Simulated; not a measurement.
**YSe: response to strain**

YSe is deformed so: zz strain of +1 %. What stress and forces result, by LAPW, PAW and all-electron datasets made for the crystal?

Computed with an electronic-structure code (DFT LDA, scalar-relativistic, unless a step's input says otherwise).

### Step 1. The starting structure

It takes space group Fm-3m (No. 225, cubic). Conventional cell: a = 5.750 Å, b = 5.750 Å, c = 5.750 Å, α = 90.00°, β = 90.00°, γ = 90.00°. Y (site symmetry m-3m) is surrounded by 6 Se at 2.88 Å. Around Se (site symmetry m-3m) lie 6 Y at 2.88 Å.

Coordinates:

```xyz
2
Lattice="0.0000 2.8750 2.8750 2.8750 0.0000 2.8750 2.8750 2.8750 0.0000" Properties=species:S:1:pos:R:3 pbc="T T T"
Y     0.0000    0.0000    0.0000
Se    2.8750    2.8750    2.8750
```

Atoms are numbered in the order of the input: Y1, Se2.

### Step 2. After the deformation

Space group Fm-3m before, I4/mmm after.

### Step 3. LAPW, all electrons

Contents of input.yaml:

```yaml
crystal:
  lattice:
    - [0.0, 2.875, 2.90375]
    - [2.875, 0.0, 2.90375]
    - [2.875, 2.875, 0.0]
  atoms:
    - { symbol: "Y", position: [0.0, 0.0, 0.0] }
    - { symbol: Se, position: [0.5, 0.5, 0.5] }
kpoints:
  mp_grid: { grid: [7, 7, 7] }
  band_path:
    path:
      - [0.0, 0.0, 0.0]
      - [0.0, 0.5, 0.5]
      - [0.25, 0.75, 0.5]
      - [0.0, 0.5, 0.0]
      - [0.0, 0.0, 0.0]
      - [0.5, 0.5, 0.0]
      - [0.3725370062, 0.6274629938, 0.0]
      - [-0.3725370062, 0.3725370062, 0.0]
      - [0.0, 0.0, 0.0]
    npoints: 5
scf:
  occupations: { method: fermi_dirac, width: 0.03 }
hamiltonian:
  xc: lda
  pseudopotentials: { kind: all_electron, lapw: { basis_error: 0.00025 } }
output:
  forces: true
  stress: true
  eigenvalues: true
```

Launch:

```sh
$ dft run input.yaml --threads 1 --pin off --max-ram 3072MiB --backend cpu --events-out ev --progress --plain --runs-dir out
```

What it wrote:

```text
LAPW: plane waves up to 7.761 Å⁻¹, error target 2.5e-4 eV per atom; small_component_spin mean_spin; Se in spheres of 1.429 Å, 24 of its electrons in bands, Dirac shells []; Y in spheres of 1.446 Å, 29 of its electrons in bands, Dirac shells []
Engine: dft
Pseudopotentials: kind: all_electron
Pseudopotential: Y, LAPW, valence charge 29, Koelling and Harmon's equation, gaussian nucleus
Pseudopotential: Se, LAPW, valence charge 24, Koelling and Harmon's equation, gaussian nucleus
Functional definition: SPW92
  exchange = slater_x
  correlation = pw_c
Crystal: 2 atoms, lattice volume = 48.003 Å³
Basis set: ecut = 229.46529150509414 eV, 347 PW (Γ), exchange–correlation at level 2
Bands: 32, of which v1, the nominal top of the filled ones, is band 27 counted from 1 (26 counted from 0)
Symmetry: 16 space group operations
Space group: I4/mmm (ITA 139), of the structure as read, at distance tolerance 3.6e-5 Å
k-points: 40 of 343
Non-local potential: Y, projectors of the file, none
Non-local potential: Se, projectors of the file, none
Initial density: superposition of atomic densities (chi_scale 0.1, normalization cell, long waves kept (reshape's long-wave potential 0.00 eV rms))
Initial wavefunctions: plane waves of lowest kinetic energy (no species holds an atomic orbital)
Functional: x = slater, c = lda
iter 1 solved again at ethr=6.70e-4 eV; its pass at ethr=1.00e-1 eV (dr2=3.55e-1 eV) is discarded
SCF iter   1: F=—  HF=-158060.192079 eV  |F-HF|=—  |Δ(HF+E_count)|=         —  Δρ=1.88e-2  dr2=3.55e-1  ethr=6.70e-4  ⟨swp⟩=2.5  Hψ=7641  notcnv=0
preconditioner: auto → none  [insulator: Δε(μ)=0.194 eV  Ē_g=9.585 eV  σ=0.030 eV  W_gap=0.63  n_scr=14 (ndim 8)  ℏωp=16.1 eV  f_vac=0.000  D(μ)=1.43/eV (n_scr^D=14)  ε∞_Penn≈3.8]
iter 2 solved again at ethr=8.04e-6 eV; its pass at ethr=6.70e-4 eV (dr2=4.26e-3 eV) is discarded
SCF iter   2: F=—  HF=-158060.081846 eV  |F-HF|=—  |Δ(HF+E_count)|=   1.10e-1  Δρ=3.29e-3  dr2=4.26e-3  ethr=8.04e-6  ⟨swp⟩=2.0  Hψ=6724  notcnv=0
SCF iter   3: F=—  HF=-158060.072822 eV  |F-HF|=—  |Δ(HF+E_count)|=   9.02e-3  Δρ=2.74e-3  dr2=6.43e-3  ethr=8.04e-6  ⟨swp⟩=2.8  Hψ=4111  notcnv=0
SCF iter   4: F=—  HF=-158060.072191 eV  |F-HF|=—  |Δ(HF+E_count)|=   6.31e-4  Δρ=1.16e-3  dr2=1.17e-3  ethr=8.04e-6  ⟨swp⟩=2.0  Hψ=3876  notcnv=0
SCF iter   5: F=—  HF=-158060.071819 eV  |F-HF|=—  |Δ(HF+E_count)|=   3.71e-4  Δρ=2.47e-4  dr2=4.89e-5  ethr=2.21e-6  ⟨swp⟩=2.0  Hψ=3876  notcnv=0
SCF iter   6: F=—  HF=-158060.071810 eV  |F-HF|=—  |Δ(HF+E_count)|=   9.75e-6  Δρ=3.10e-5  dr2=6.18e-7  ethr=9.22e-8  ⟨swp⟩=2.0  Hψ=3876  notcnv=0
SCF iter   7: F=-158060.071810 eV  HF=-158060.071810 eV  |F-HF|=1.98e-9  |Δ(HF+E_count)|=   4.75e-8  Δρ=3.57e-6  dr2=9.90e-9  ethr=1.17e-9  ⟨swp⟩=2.0  Hψ=3876  notcnv=0
SCF 1 converged in 7 iterations: F = -158060.071810 eV  dr2 = 9.90e-9
NSCF: frozen V_eff on 41 k-points
SCF converged after 7 iterations
Free energy (F): -158060.071810 eV
Harris-Foulkes:  -158060.071810 eV  (|F-HF|=1.98e-9)
Internal energy: -158060.067794 eV  (E = F + TS)
E sigma→0 (E₀):  -158060.069802 eV
Entropy (-TS):   -0.004015 eV (-2.008 meV/atom)
Fermi energy:    13.682080 eV
--- Per-component energies (eV) ---
  E_band       = -5250.211967
  E_kinetic    = 162443.817472
  E_xc         = -5191.517221
  E_electrostatic = -315312.368046  (all electrons and nuclei)
  E_smearing   = -0.004015  (= −TS)
  E_closure    = 0.000000  (closes the sum)
  E_atoms      = -158047.019932  (free atoms, spherical and without spin; not in F)
  Σ components = -158060.071810   (vs F -158060.071810, Δ=0.00e0)
  Basis errors (estimates in eV, not in F): energy 7.9e-5 per atom: plane waves 7.0e-5 (3.8e-5 summed), levels above the bands 6.0e-87, relativity 3.3e-9, radial functions 8.9e-6, core shells 7.2e-13; eigenvalues (radial functions only) 2.6e-7; not estimated: angular momenta, meshes, grids; target (lapw.basis_error) 2.5e-4; muffin-tin radii Se 1.429 Å, Y 1.446 Å
--- Forces (eV/Å), atoms counted from 1 ---
  atom   1  Y      0.00000000     0.00000000     0.00000000
  atom   2  Se    -0.00000000     0.00000000    -0.00000000
  max |Σ_I F_I| component: 3.16e-30 eV/Å
--- Stress (GPa, compression-positive) ---
       -4.797175       0.000000       0.000000
        0.000000      -4.797175       0.000000
        0.000000       0.000000      -6.333234
  P = ⅓ Tr σ = -5.3092 GPa (-53.092 kbar)
--- Band table (eV; the first three rows and the last of 40) ---
  k-point 0: bands = ["-349.6161", "-268.0154", "-268.0121", "-268.0121", "-194.7242", "-134.7638", "-134.7605", "-134.7605", "-133.2631", "-133.2600", "-133.2593", "-133.2593", "-133.2567", "-35.5319", "-35.5296", "-35.5200", "-35.5200", "-35.5178", "-29.9821", "-9.9855", "-9.9836", "-9.9836", "-1.5434", "10.5716", "10.5923", "10.5923", "13.3088", "13.3878", "13.3878", "13.9938", "14.1439", "14.1845"]
  k-point 1: bands = ["-349.6161", "-268.0154", "-268.0121", "-268.0121", "-194.7242", "-134.7638", "-134.7605", "-134.7605", "-133.2631", "-133.2600", "-133.2593", "-133.2593", "-133.2567", "-35.5319", "-35.5296", "-35.5200", "-35.5200", "-35.5177", "-29.9793", "-10.0371", "-9.9884", "-9.9863", "-1.3706", "9.4657", "10.0540", "10.0646", "13.5098", "13.6883", "13.7257", "14.9230", "15.0077", "15.3145"]
  k-point 2: bands = ["-349.6161", "-268.0154", "-268.0121", "-268.0121", "-194.7242", "-134.7638", "-134.7605", "-134.7605", "-133.2631", "-133.2600", "-133.2593", "-133.2593", "-133.2567", "-35.5319", "-35.5296", "-35.5200", "-35.5199", "-35.5177", "-29.9730", "-10.1518", "-9.9964", "-9.9925", "-0.9591", "7.9063", "9.2811", "9.2850", "13.8973", "14.5393", "14.5566", "16.7201", "16.8320", "17.0182"]
  k-point 39: bands = ["-349.6161", "-268.0154", "-268.0121", "-268.0121", "-194.7242", "-134.7638", "-134.7605", "-134.7605", "-133.2631", "-133.2600", "-133.2593", "-133.2593", "-133.2567", "-35.5324", "-35.5295", "-35.5197", "-35.5197", "-35.5178", "-29.9620", "-10.1636", "-10.0831", "-10.0497", "-0.9057", "8.2111", "9.0462", "9.5333", "12.1563", "15.7346", "16.4025", "16.4568", "16.4952", "16.8450"]
```

It took 13 s on 1 thread of Intel Xeon Platinum 8488C (Sapphire Rapids), shared host; peak memory 0.38 GiB.

In short: pressure -5.31 GPa; no gap.

### Step 4. Frozen-core PAW

Contents of input.yaml:

```yaml
crystal:
  lattice:
    - [0.0, 2.875, 2.90375]
    - [2.875, 0.0, 2.90375]
    - [2.875, 2.875, 0.0]
  atoms:
    - { symbol: "Y", position: [0.0, 0.0, 0.0] }
    - { symbol: Se, position: [0.5, 0.5, 0.5] }
kpoints:
  mp_grid: { grid: [7, 7, 7] }
scf:
  occupations: { method: fermi_dirac, width: 0.03 }
hamiltonian:
  xc: lda
  pseudopotentials: { kind: paw }
output:
  forces: true
  stress: true
  eigenvalues: true
  efg: { contact_densities: true }
```

Launch:

```sh
$ dft run input.yaml --threads 1 --pin off --max-ram 3072MiB --backend cpu --events-out ev --progress --plain --runs-dir out
```

What it wrote:

```text
Y: output.efg is read without spin–orbit coupling, which moves field gradients at and beside such atoms by some per cent and up to a factor of two; PAW files take it under magnetization.noncollinear and magnetization.spin_orbit
[... 1 set-up line as earlier in the session ...]
Pseudopotentials: kind: paw
Pseudopotential: Y, paw, valence charge 11, recommended cutoff 420 eV (normal)
Pseudopotential: Se, paw, valence charge 16, recommended cutoff 420 eV (normal)
[... 3 set-up lines as earlier in the session ...]
Crystal: 2 atoms, lattice volume = 48.003 Å³
Basis set: ecut = 420 eV, 941 PW (Γ)
Bands: 18, of which v1, the nominal top of the filled ones, is band 14 counted from 1 (13 counted from 0)
[... 2 set-up lines as earlier in the session ...]
k-points: 40 of 343
Non-local potential: Y, projectors of the file, l = 0: 3, l = 1: 2, l = 2: 2, l = 3: 1
Non-local potential: Se, projectors of the file, l = 0: 2, l = 1: 2, l = 2: 3, l = 3: 1
PAW form: soft (Blöchl's): semilocal exchange-correlation on the pseudo side does not see the compensation charge
PAW frozen core: Y, regenerated for the run's functional, and the local potential with it (the file was generated under x = pbe(κ = 0.804, μ = 0.2195149727645171), c = pbe(β = 0.06672455060314922))
PAW frozen core: Se, regenerated for the run's functional, and the local potential with it (the file was generated under x = pbe(κ = 0.804, μ = 0.2195149727645171), c = pbe(β = 0.06672455060314922))
PAW one-centre angular grid: Y, 590 points (default); XC on 64 Gauss nodes
PAW one-centre angular grid: Se, 590 points (default); XC on 64 Gauss nodes
Initial density: superposition of atomic densities (neutral atoms: chi_scale 0, normalization atom), corrected by the library's trained network
Initial wavefunctions: pseudopotential atomic-orbital guess
[... 1 set-up line as earlier in the session ...]
SCF iter   1: F=—  HF=-9132.591695 eV  |F-HF|=—  |Δ(HF+E_count)|=         —  Δρ=5.09e-3  dr2=3.88e-3  ethr=1.77e-3  ⟨swp⟩=6.0  Hψ=3352  notcnv=0
preconditioner: auto → none  [insulator: Δε(μ)=0.179 eV  Ē_g=8.751 eV  σ=0.030 eV  W_gap=0.55  n_scr=14 (ndim 8)  ℏωp=16.1 eV  f_vac=0.000  D(μ)=1.45/eV (n_scr^D=14)  ε∞_Penn≈4.4]
SCF iter   2: F=—  HF=-9132.589988 eV  |F-HF|=—  |Δ(HF+E_count)|=   1.71e-3  Δρ=2.32e-3  dr2=8.37e-4  ethr=1.44e-5  ⟨swp⟩=2.5  Hψ=1481  notcnv=0
SCF iter   3: F=—  HF=-9132.589941 eV  |F-HF|=—  |Δ(HF+E_count)|=   4.68e-5  Δρ=5.13e-4  dr2=1.75e-4  ethr=3.10e-6  ⟨swp⟩=2.5  Hψ=1232  notcnv=0
SCF iter   4: F=—  HF=-9132.589876 eV  |F-HF|=—  |Δ(HF+E_count)|=   6.57e-5  Δρ=1.18e-4  dr2=3.07e-6  ethr=6.46e-7  ⟨swp⟩=2.0  Hψ=912  notcnv=0
SCF iter   5: F=—  HF=-9132.589876 eV  |F-HF|=—  |Δ(HF+E_count)|=   5.34e-7  Δρ=1.61e-5  dr2=1.87e-7  ethr=1.14e-8  ⟨swp⟩=2.4  Hψ=1139  notcnv=0
SCF iter   6: F=-9132.589876 eV  HF=-9132.589876 eV  |F-HF|=2.38e-10  |Δ(HF+E_count)|=   6.42e-8  Δρ=3.38e-6  dr2=2.44e-9  ethr=3.70e-10  ⟨swp⟩=4.5  Hψ=2396  notcnv=0
SCF 1 converged in 6 iterations: F = -9132.589876 eV  dr2 = 2.44e-9
SCF converged after 6 iterations
Free energy (F): -9132.589876 eV
Harris-Foulkes:  -9132.589876 eV  (|F-HF|=2.38e-10)
Internal energy: -9132.585861 eV  (E = F + TS)
E sigma→0 (E₀):  -9132.587868 eV
Entropy (-TS):   -0.004016 eV (-2.008 meV/atom)
Fermi energy:    12.378786 eV
--- Per-component energies (eV) ---
  E_band       = -447.895515
  E_kinetic    = 427.558301
  E_local      = -2927.878567  (includes V_loc(G=0)·N_el)
  E_nonlocal   = -535.819438
  E_hartree    = 1365.369899
  E_xc         = -277.356027
  E_vxc        = -299.771320  (∫ρ·V_xc dr)
  E_paw        = -4551.222201  (= ΣΔE_a)
  E_vpaw       = 157.276294  (= ΣTr[D̂ρ^β])
  E_aug_tail   = -0.000607  (compensation charges beyond the density's cutoff)
  E_ewald      = -2635.784170
  E_core_change = 2.546948  (= ΣΔE_core)
  E_smearing   = -0.004016  (= −TS)
  E_closure    = 0.000000  (closes the sum)
  Σ components = -9132.589876   (vs F -9132.589876, Δ=0.00e0)
--- Forces (eV/Å), atoms counted from 1 ---
  atom   1  Y      0.00000000     0.00000000     0.00000000
  atom   2  Se    -0.00000000     0.00000000     0.00000000
  max |Σ_I F_I| component: 9.47e-30 eV/Å
--- Stress (GPa, compression-positive) ---
       -4.805347       0.000000       0.000000
        0.000000      -4.805347      -0.000000
        0.000000       0.000000      -6.340559
  P = ⅓ Tr σ = -5.3171 GPa (-53.171 kbar)
--- PAW observables at the nuclei: V_zz in 10²¹ V/m², potentials from the cell's mean, atoms counted from 1 ---
  atom   1  Y  V_zz =    +0.974402   η = 0.0000   by run symmetry: allowed
            electrostatic potential = -5716.558093 V   contact ρ = 441917.462712 e/Å³
  atom   2  Se V_zz =    +0.886308   η = 0.0000   by run symmetry: allowed
            electrostatic potential = -4713.144526 V   contact ρ = 261613.264587 e/Å³
--- Band table (eV; the first three rows and the last of 40) ---
  k-point 0: bands = ["-36.8752", "-36.8729", "-36.8636", "-36.8636", "-36.8614", "-31.2861", "-11.2920", "-11.2900", "-11.2900", "-2.8460", "9.2683", "9.2889", "9.2889", "12.0057", "12.0846", "12.0846", "12.6906", "12.8408"]
  k-point 1: bands = ["-36.8752", "-36.8729", "-36.8636", "-36.8636", "-36.8614", "-31.2833", "-11.3435", "-11.2949", "-11.2927", "-2.6732", "8.1624", "8.7507", "8.7613", "12.2066", "12.3850", "12.4224", "13.6195", "13.7043"]
  k-point 2: bands = ["-36.8753", "-36.8729", "-36.8636", "-36.8636", "-36.8613", "-31.2770", "-11.4580", "-11.3027", "-11.2988", "-2.2619", "6.6030", "7.9780", "7.9819", "12.5940", "13.2357", "13.2530", "15.4160", "15.5279"]
  k-point 39: bands = ["-36.8758", "-36.8728", "-36.8634", "-36.8634", "-36.8614", "-31.2659", "-11.4700", "-11.3895", "-11.3560", "-2.2079", "6.9069", "7.7426", "8.2297", "10.8535", "14.4307", "15.0994", "15.1522", "15.1906"]
```

It took 3 s on 1 thread of Intel Xeon Platinum 8488C (Sapphire Rapids), shared host; peak memory 0.43 GiB.

Result: pressure -5.32 GPa; no gap; Vzz Y1 0.97 (η = 0.00), Se2 0.89 (η = 0.00) (10²¹ V/m²).

(Part 1 of 2 ends here.)
